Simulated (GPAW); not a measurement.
The system is TiB4Mo.

```
CELL_PARAMETERS angstrom
3.05314 0.00000 0.00000
-1.52657 2.64410 0.00000
0.00000 0.00000 6.45059
ATOMIC_POSITIONS crystal
Mo 0.00000 0.00000 0.00000
Ti 0.00000 0.00000 0.50000
B 0.66667 0.33333 0.25620
B 0.66667 0.33333 0.74380
B 0.33333 0.66667 0.25620
B 0.33333 0.66667 0.74380
```

The cell comes from a database or a generator and needn't be the stable form of this composition.

Base run:

- Program: GPAW 26.7.0
- Functional: LDA
- Potentials or basis: the program's PAW data sets (release 1.2.1) made for this functional
- Cutoff: 800 eV
- Basis: pw
- k mesh: 7 × 7 × 3
- Occupations: fermi-dirac, width 0.05 eV
- Spin: no spin polarisation

Its results: pressure -13.1 GPa; largest force 0.115 eV/Å.

Q: The run is repeated on the same cell with these changes: functional from LDA to PBEsol; potentials or basis from the program's PAW data sets (release 1.2.1) made for this functional to PAW data sets generated in the run's folder for this functional. What comes out?

A: Pressure -6.8 GPa; largest force 0.112 eV/Å.

Wall-clock times with 6 atoms in the input: LDA band structure, 2.3 min; PBEsol band structure, 2.4 min. They ran on one thread of Arm Neoverse V2. The times give a sense of scale, and aren't a controlled comparison. The hosts were shared with other jobs, which can slow a run.
